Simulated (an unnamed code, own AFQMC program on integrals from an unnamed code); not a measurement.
# The arsenic atom (quartet): quantum Monte Carlo beside coupled cluster, cc-pVTZ, part 2 of 2

unnamed code, Gaussian basis, and an in-house AFQMC program on its integrals; all values are calculated; cc-pVTZ, frozen cores.

## (13) CCSDTQ on UHF

in.yaml

```yaml
crystal:
  periodic: [false, false, false]
  atoms:
    - {symbol: As, position_ang: [0.000000, 0.000000, 0.000000]}
basis:
  gaussian: {orbitals: cc-pVTZ}
magnetization: {spin_polarized: true, initial_magnetization: 3}
correlation: {method: ccsdtq, electrons: outside_noble_gas}
```

Run with:

```sh
$ dft run in.yaml --threads 1 --pin off --events-out ev --progress --plain --max-ram 24576MiB --backend cuda --devices 0, --max-vram 18GiB
```

Standard output:

```text
Functional definition: HF
  name "HF"
  cite "Fock, Z. Phys. 61, 126 (1930) doi:10.1007/BF01340294"
  parent pbe
  exchange = exact_x
  correlation = 0
385 factors; integrals over basis functions are off by at most 4.2e-8 eV
mean field evaluation 1: about -60796.5904 eV, gradient 3.4e0 eV
mean field evaluation 2: about -60796.5943 eV, gradient 3.4e0 eV
mean field evaluation 4: about -60796.6886 eV, gradient 3.8e-1 eV
mean field evaluation 8: about -60796.6897 eV, gradient 3.2e-4 eV
mean field evaluation 16: about -60796.6897 eV, gradient 2.1e-6 eV
mean field -60796.68967572 eV, -2234.2371361064 hartree, gradient 2.1e-6 eV, S^2 3.750982; 0 other end points of the search recorded, 0 dependent functions left out
14 core orbitals not correlated: weight in the atoms' cores, before any rotation towards them, 1.000 or more for the frozen orbitals, at most 0.000 for the correlated occupied ones
reference -60796.68967572 eV, -2234.2371361064 hartree; 4, 1 occupied and 25, 28 virtual orbitals, 385 factors
second order -1.94318289 eV of doubles, -0.00000000 eV of singles
cycle   1  -2.25380952 eV  change   -3.1e-1 eV  update   4.5e-2
cycle   2  -2.43602917 eV  change   -1.8e-1 eV  update   1.7e-2
cycle   3  -2.42605150 eV  change    1.0e-2 eV  update   2.2e-3
cycle   4  -2.43044062 eV  change   -4.4e-3 eV  update   9.1e-4
cycle   5  -2.42984131 eV  change    6.0e-4 eV  update   1.6e-4
cycle   6  -2.42966394 eV  change    1.8e-4 eV  update   3.9e-5
cycle   7  -2.42967662 eV  change   -1.3e-5 eV  update   1.0e-5
cycle   8  -2.42969293 eV  change   -1.6e-5 eV  update   3.6e-6
cycle   9  -2.42969200 eV  change    9.3e-7 eV  update   6.2e-7
cycle  10  -2.42969198 eV  change    2.2e-8 eV  update   1.2e-7
Total energy: -60799.11936770 eV, -2234.3264256397 hartree
```

Run time: 5.5 s. Hardware: 1 × NVIDIA H100 80GB HBM3 with 1 thread of AMD EPYC 7R13 (Zen 3), shared host; peak host memory 0.82 GiB.

From the report: ⟨S²⟩ of the determinant 3.751 (pure quartet: 3.75); correlation -2.4297 eV; T1 0.003; largest double amplitude 0.06.

## (14) Phaseless AFQMC, CISD trial on UHF

It reads the integrals that the CCSD(T) run on this determinant wrote.

Run with:

```sh
$ afqmc ham --method phaseless --trial cisd --walkers 4000 --populations 20 --least-time 60 --time-step 0.005 --steps-per-block 50 --equilibration-blocks 28 --max-blocks 4000 --target-error 8e-05 --factor-cut 1e-05 --start spin_pure --seed 5328 --release-times 0.24,0.5,1,1.5 --release-step 0.02 --release-every 3 --taylor-order 6
```

Standard output:

```text
orbitals 29  electrons 4 1  factors 209 of 283
reference energy -2234.23713607 Eh
CCSD correlation -0.08578427 Eh in 8 cycles, weight of the determinant in the CISD state 0.9465
energy of the start -2234.322927 Eh
 block  time / (1/Eh)  mean weight  energy / Eh
     1     0.250  1.0000  -2234.323077
     2     0.500  1.0001  -2234.323648
     3     0.750  0.9998  -2234.324182
     4     1.000  0.9999  -2234.324643
     5     1.250  1.0000  -2234.325024
     6     1.500  0.9999  -2234.325323
     7     1.750  0.9999  -2234.325575
     8     2.000  1.0000  -2234.325661
     9     2.250  0.9999  -2234.325841
    10     2.500  0.9999  -2234.325953
    11     2.750  0.9998  -2234.326028
    12     3.000  1.0000  -2234.326151
    13     3.250  1.0000  -2234.326222
    14     3.500  0.9999  -2234.326262
    15     3.750  0.9999  -2234.326321
    16     4.000  0.9999  -2234.326429
    17     4.250  1.0000  -2234.326340
    18     4.500  0.9999  -2234.326461
    19     4.750  1.0001  -2234.326443
    20     5.000  1.0000  -2234.326602
    21     5.250  1.0000  -2234.326608
    22     5.500  1.0000  -2234.326432
    23     5.750  0.9999  -2234.326198
    24     6.000  0.9999  -2234.326090
    25     6.250  0.9999  -2234.326176
    26     6.500  0.9999  -2234.326203
    27     6.750  1.0000  -2234.326221
    28     7.000  0.9999  -2234.326182
    29     7.250  0.9999  -2234.326333
    30     7.500  1.0000  -2234.326242
    31     7.750  0.9999  -2234.326284
    32     8.000  0.9999  -2234.326391
    33     8.250  0.9999  -2234.326697
    34     8.500  1.0000  -2234.326591
    35     8.750  0.9999  -2234.326250
    36     9.000  1.0000  -2234.326213
    37     9.250  1.0000  -2234.326119
    38     9.500  0.9998  -2234.326074
    39     9.750  1.0001  -2234.326084
    40    10.000  1.0002  -2234.326080
    41    10.250  0.9999  -2234.326146
    42    10.500  1.0002  -2234.326360
    43    10.750  1.0001  -2234.326304
    44    11.000  0.9999  -2234.326357
    45    11.250  1.0000  -2234.326359
    46    11.500  1.0001  -2234.326304
    47    11.750  1.0001  -2234.326597
    48    12.000  1.0001  -2234.326553
    49    12.250  0.9999  -2234.326481
    50    12.500  1.0001  -2234.326616
    51    12.750  0.9999  -2234.326765
    52    13.000  0.9997  -2234.326618
    53    13.250  0.9999  -2234.326494
    54    13.500  1.0000  -2234.326541
    55    13.750  0.9999  -2234.326514
    56    14.000  0.9999  -2234.326609
    57    14.250  1.0001  -2234.326407
    58    14.500  1.0000  -2234.326569
    59    14.750  1.0001  -2234.326494
    60    15.000  0.9998  -2234.326451
    61    15.250  1.0002  -2234.326488
    62    15.500  1.0001  -2234.326594
    63    15.750  1.0000  -2234.326422
    64    16.000  1.0000  -2234.326267
    65    16.250  0.9998  -2234.326438
    66    16.500  1.0000  -2234.326387
    67    16.750  0.9999  -2234.326267
    68    17.000  0.9999  -2234.326471
    69    17.250  1.0001  -2234.326446
    70    17.500  0.9999  -2234.326459
    71    17.750  1.0001  -2234.326446
    72    18.000  1.0000  -2234.326575
    73    18.250  1.0000  -2234.326471
    74    18.500  0.9999  -2234.326366
    75    18.750  1.0000  -2234.326372
    76    19.000  1.0001  -2234.326262
    77    19.250  0.9999  -2234.326309
    78    19.500  0.9999  -2234.326186
error from the spread of 20 populations
released: time / (1/Eh)  energy / Eh  error  mean overlap
  0.24  -2234.326403  0.000034  0.9995
  0.50  -2234.326418  0.000030  0.9982
  1.00  -2234.326424  0.000025  0.9980
  1.50  -2234.326456  0.000021  0.9953
energy -2234.326402 +/- 0.000039 Eh
```

Energy -60799.1187 ± 0.0011 eV. Caveats: constraint bias not in the error.

## (15) Phaseless AFQMC, single-determinant trial on UHF

It reads the integrals that the CCSD(T) run on this determinant wrote.

Run with:

```sh
$ afqmc ham --method phaseless --trial hf --walkers 4000 --populations 20 --least-time 40 --time-step 0.005 --steps-per-block 20 --equilibration-blocks 112 --max-blocks 4000 --target-error 0.00042 --factor-cut 1e-05 --start spin_pure --seed 2845 --taylor-order 6
```

Standard output:

```text
orbitals 29  electrons 4 1  factors 209 of 283
reference energy -2234.23713607 Eh
CCSD correlation -0.08578427 Eh in 8 cycles, weight of the determinant in the CISD state 0.9465
energy of the start -2234.237138 Eh
 block  time / (1/Eh)  mean weight  energy / Eh
     1     0.100  1.0004  -2234.251850
     2     0.200  1.0004  -2234.263279
     3     0.300  1.0004  -2234.272400
     4     0.400  1.0004  -2234.280268
     5     0.500  1.0003  -2234.287177
     6     0.600  1.0005  -2234.292644
     7     0.700  1.0003  -2234.297022
     8     0.800  1.0003  -2234.300257
     9     0.900  1.0002  -2234.303708
    10     1.000  1.0003  -2234.305916
    13     1.300  1.0001  -2234.312252
    19     1.900  1.0001  -2234.320186
    25     2.500  1.0001  -2234.323321
    31     3.100  1.0000  -2234.326966
    37     3.700  0.9999  -2234.325277
    43     4.300  0.9998  -2234.325830
    49     4.900  1.0000  -2234.324651
    55     5.500  1.0000  -2234.326235
    61     6.100  1.0001  -2234.328691
    67     6.700  1.0000  -2234.326536
    73     7.300  1.0000  -2234.325664
    79     7.900  0.9999  -2234.327912
    85     8.500  1.0001  -2234.328316
    91     9.100  0.9999  -2234.328945
    97     9.700  1.0000  -2234.329323
   103    10.300  1.0000  -2234.326982
   109    10.900  1.0001  -2234.326100
   115    11.500  1.0000  -2234.325219
   121    12.100  0.9999  -2234.324784
   127    12.700  1.0000  -2234.324179
   133    13.300  1.0001  -2234.325822
   139    13.900  0.9999  -2234.328070
   145    14.500  1.0000  -2234.326711
   151    15.100  0.9999  -2234.326901
   157    15.700  1.0001  -2234.327562
   163    16.300  0.9999  -2234.326980
   169    16.900  1.0000  -2234.326492
   175    17.500  1.0000  -2234.325997
   181    18.100  1.0001  -2234.327599
   187    18.700  0.9999  -2234.326253
   193    19.300  0.9998  -2234.324695
   199    19.900  1.0001  -2234.325592
   205    20.500  0.9999  -2234.326017
   211    21.100  0.9998  -2234.324252
   217    21.700  1.0000  -2234.325698
   223    22.300  1.0002  -2234.324587
   229    22.900  0.9999  -2234.326597
   235    23.500  0.9999  -2234.329519
   241    24.100  1.0001  -2234.326521
   247    24.700  1.0001  -2234.327426
error from the spread of 20 populations
energy -2234.326201 +/- 0.000420 Eh
```

Energy -60799.1133 ± 0.0114 eV. Caveats: constraint bias not in the error.

## (16) All levels side by side

The full CI on restricted orbitals is not used as the yardstick for these unrestricted rows.

On the UHF determinant, counted from CCSDTQ (a yardstick, not exact):

```csv
level,energy (eV),from CCSDTQ (kcal/mol),statistical error (kcal/mol)
HF,-60796.6897,+56.03,
MP2,-60798.6328,+11.22,
CCSD,-60799.0240,+2.20,
CCSD(T),-60799.1014,+0.41,
CCSDT(Q),-60799.1191,+0.01,
CCSDTQ,-60799.1194,0.00,
"Phaseless AFQMC, CISD trial, step 0.005, 4000 walkers",-60799.1187,+0.01,0.02
"Phaseless AFQMC, single-determinant trial, step 0.005, 4000 walkers",-60799.1133,+0.14,0.26
```

The functionals' totals stand on their own zeros and serve differences with other points: PBE -60831.385 eV; r2SCAN -60840.348 eV; PBE0 -60833.266 eV; B3LYP -60841.702 eV; wB97M-V -60837.333 eV; B2PLYP -60829.498 eV.

## (17) Results

This closing draws on all 2 parts.

| quantity | value |
| --- | --- |
| CCSD(T) on UHF from CCSDTQ | +0.41 kcal/mol |
| Phaseless AFQMC, CISD trial on UHF from CCSDTQ | +0.01 ± 0.02 kcal/mol |
| Phaseless AFQMC, single-determinant trial on UHF from CCSDTQ | +0.14 ± 0.26 kcal/mol |

On UHF the phaseless walk with the CISD trial lies +0.01 kcal/mol from CCSDTQ, within three error bars. Error bars are statistical and leave out the constraint, the time step and what remains of the start.
